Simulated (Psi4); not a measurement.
# LiI (Lithium Iodide): PW6B95/DZVP

Aim: a geometry optimisation of LiI (Lithium Iodide). The job is set up through a Python script.

The calculation is run with Psi4 1.11.

5 further runs of the same task are left out: 1 that didn't finish, 4 set aside as unsound or not needed.

**What was measured.**

Huber and Herzberg, Constants of Diatomic Molecules quotes, for the gas: bond length 2.39192 Å.

The runs below are set against these values where they give the same quantity.

### Step 1. The molecule

The species is LiI (2 atoms), meant as a singlet with charge 0. As SMILES, `[Li][I]`. Geometry: the measured bond length. The run starts from this shape.

Bond lengths: Li1–I2 2.392 Å.

### Step 2. A structure relaxation at PW6B95/DZVP

The input, job.py:

```python
import psi4

psi4.set_memory(1600000000)
psi4.set_num_threads(1)
psi4.core.set_output_file('psi4.out', False)

m = psi4.geometry("""
0 1
Li     0.000000     0.000000     0.000000
I      0.000000     0.000000     2.391924
""")

options = {'scf_type': 'pk', 'geom_maxiter': 60, 'g_convergence': 'gau'}
psi4.set_options(options)

e, wfn = psi4.optimize('pw6b95/DZVP', return_wfn=True)
print(f'total energy {e:.8f} hartree = {e * 27.211386:.5f} eV')
print(m.to_string(dtype='xyz', units='Angstrom'))
```

Run with:

```sh
$ python job.py
```

psi4.out:

```text
[...]
  Running in c2v symmetry.
[...]
  Nuclear repulsion =   35.176358653757390
[...]
  Multiplicity = 1
[...]
  Nalpha       = 28
  Nbeta        = 28
[...]
    Number of basis functions: 47
[...]
   @RKS iter   1: -6929.42783812417838   -1.11672e+00   1.53677e-02 ADIIS/DIIS
[...]
   @RKS iter   6: -6929.56073605524398    0.00000e+00   3.44584e-09 DIIS
[...]
    Orbital Energies [Eh]
    ---------------------
    Doubly Occupied:
       1A1  -1167.256881     2A1  -176.781804     3A1  -166.105542
       1B2  -166.105276     1B1  -166.105276     4A1   -35.950954
       5A1   -31.430538     2B2   -31.429771     2B1   -31.429771
       6A1   -23.031484     3B2   -23.031314     3B1   -23.031314
       1A2   -23.030819     7A1   -23.030817     8A1    -6.356333
       9A1    -4.751742     4B2    -4.748572     4B1    -4.748572
      10A1    -2.145545    11A1    -1.989974     5B1    -1.988578
       5B2    -1.988578     2A2    -1.985695    12A1    -1.985688
      13A1    -0.585613    14A1    -0.259621     6B1    -0.231577
       6B2    -0.231577
[...]
  @RKS Final Energy: -6929.56073605524398
   => Energetics <=
    Nuclear Repulsion Energy =             33.9624713210649318
    One-Electron Energy =               -9590.7594229438600451
    Two-Electron Energy =                2758.5522300617617475
    DFT Exchange-Correlation Energy =    -131.3160144942106911
    Empirical Dispersion Energy =           0.0000000000000000
    VV10 Nonlocal Energy =                  0.0000000000000000
    Total Energy =                      -6929.5607360552439786
[...]
 Multipole Moments:
 ------------------------------------------------------------------------------------
     Multipole            Electronic (a.u.)      Nuclear  (a.u.)        Total (a.u.)
 ------------------------------------------------------------------------------------
 L = 1.  Multiply by 2.5417464519 to convert [e a0] to [Debye]
 Dipole X            :          0.0000000            0.0000000            0.0000000
 Dipole Y            :          0.0000000            0.0000000            0.0000000
 Dipole Z            :         -2.7266386           -0.3099139           -3.0365524
 Magnitude           :                                                    3.0365524
[...]
  -Total Gradient:
     Atom            X                  Y                   Z
    ------   -----------------  -----------------  -----------------
       1        0.000000000000     0.000000000000     0.000320321467
       2       -0.000000000000     0.000000000000     0.000302851064
[...]
    Final optimized geometry and variables:
    Molecular point group: c2v
    Full point group: C_inf_v
    Geometry (in Angstrom), charge = 0, multiplicity = 1:
    LI           0.000000000000     0.000000000000    -2.347626031050
    I            0.000000000000     0.000000000000     0.129790164642
[...]
```

The script printed:

```text
Some dependencies such as QCElemental have not yet finished migration to pydantic v2. If issues are encountered please downgrade pydantic or upgrade QCElemental as appropriate
	Denominators (dg)(dq) or (dq)(dq) are very small.
	Skipping Hessian update for step 3.
	Energy has increased in a minimization.
	Energy ratio indicates iffy step.
	Intrafrag trust radius decreased to   0.25.
Optimizer: Optimization complete!
total energy -6929.56073606 hartree = -188562.95200 eV
2
0 1 ILi
Li                    0.000000000000     0.000000000000    -2.347626031050
I                     0.000000000000     0.000000000000     0.129790164642
```

Run time: 12 s. Hardware: 1 thread of Intel Xeon 6975P-C (Granite Rapids), shared host; peak memory 0.35 GiB.

Steps, from the record of the run:

| step | energy from the first frame kept (eV) | largest force (eV/Å) |
| --- | --- | --- |
| 0 | 0.0000 | 0.5059 |
| 1 | -0.0198 | 0.0509 |
| 2 | -0.0199 | 0.0200 |
| 3 | -0.0199 | 0.0165 |

After the run. Bond lengths: Li1–I2 2.477 Å.

### Step 3. Summary of results

Level: PW6B95/DZVP.

| quantity | value |
| --- | --- |
| total energy at the end | -6929.56074 Eh |
| dipole moment | 7.72 D |
| HOMO energy | -6.30 eV |
| LUMO energy | -1.83 eV |
| HOMO–LUMO gap | 4.47 eV |
| bond length | 2.477 Å |

At the final geometry: Bond lengths: Li1–I2 2.477 Å. The optimisation took 4 steps and changed the energy by -0.020 eV. Experiment gives 2.392 Å for the bond length (Huber and Herzberg, Constants of Diatomic Molecules), so the computed value is 0.085 Å (4 %) too high.
